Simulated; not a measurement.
Relaxation of a periodic cell of 17 atoms, Mg8O8F (host MgO, host structure Fm-3m, interstitial F), cell charge -1, to a largest force component of 0.03 eV/Å in at most 60 steps.

The calculation used DFT PBE, scalar-relativistic, plane waves, PAW. Settings: PAW set soft_1, cutoff 420 eV, k mesh 2x2x2, fermi-dirac smearing 0.02 eV, no spin polarisation.

```xyz
17
Lattice="0.0000 4.2260 4.2260 4.2260 0.0000 4.2260 4.2260 4.2260 0.0000" Properties=species:S:1:pos:R:3:forces:R:3
Mg 0.000 0.000 0.000 0.23 -0.23 -0.22
O 2.113 2.113 2.113 6.00 -6.12 -6.24
Mg 2.113 2.113 0.000 0.71 -0.73 0.77
O 4.226 4.226 2.113 -0.01 0.01 0.00
Mg 2.113 0.000 2.113 0.69 0.77 -0.73
O 4.226 2.113 4.226 -0.01 0.00 0.00
Mg 4.226 2.113 2.113 -0.76 -0.69 -0.71
O 6.339 4.226 4.226 0.00 0.01 0.01
Mg 0.000 2.113 2.113 -0.09 -0.07 -0.08
O 2.113 4.226 4.226 4.71 5.09 4.99
Mg 2.113 4.226 2.113 0.24 0.28 -0.26
O 4.226 6.339 4.226 -4.65 -4.31 4.48
Mg 2.113 2.113 4.226 0.47 -0.48 0.52
O 4.226 4.226 6.339 -4.16 4.09 -3.94
Mg 4.226 4.226 4.226 -0.71 0.70 0.68
O 6.339 6.339 6.339 0.00 0.00 -0.01
F 1.119 3.130 3.155 -2.64 1.68 0.73
```

Task: Where does it end, and by what steps?

Result: The run converged. Limits of this set-up: coarse k mesh, charged cell in a uniform background, uncorrected. After 5 steps the energy has fallen by 4.133 eV; O2 moved furthest, 0.24 Å.

```csv
step,energy less start (eV),largest force component (eV/Å),accepted
0,0.0000,6.243,yes
1,-3.6525,1.348,yes
2,-4.0530,0.620,yes
3,-4.0921,0.430,yes
4,-4.1284,0.108,yes
5,-4.1331,0.009,yes
```

```xyz
17
Lattice="0.0000 4.2260 4.2260 4.2260 0.0000 4.2260 4.2260 4.2260 0.0000" Properties=species:S:1:pos:R:3
Mg -0.009 0.010 0.011
O 2.253 1.975 1.976
Mg 2.141 2.086 0.024
O 4.223 4.230 2.106
Mg 2.141 0.022 2.087
O 4.223 2.104 4.231
Mg 4.205 2.086 2.087
O 6.349 4.230 4.231
Mg -0.009 2.098 2.100
O 2.252 4.360 4.361
Mg 2.129 4.236 2.100
O 4.094 6.201 4.361
Mg 2.129 2.098 4.238
O 4.094 4.360 6.202
Mg 4.205 4.249 4.250
O 6.349 6.330 6.332
F 1.060 3.167 3.169
```

Time of the run: 24 s on 1 thread of Arm Neoverse V2, with other jobs on the host, peak memory 0.41 GiB.
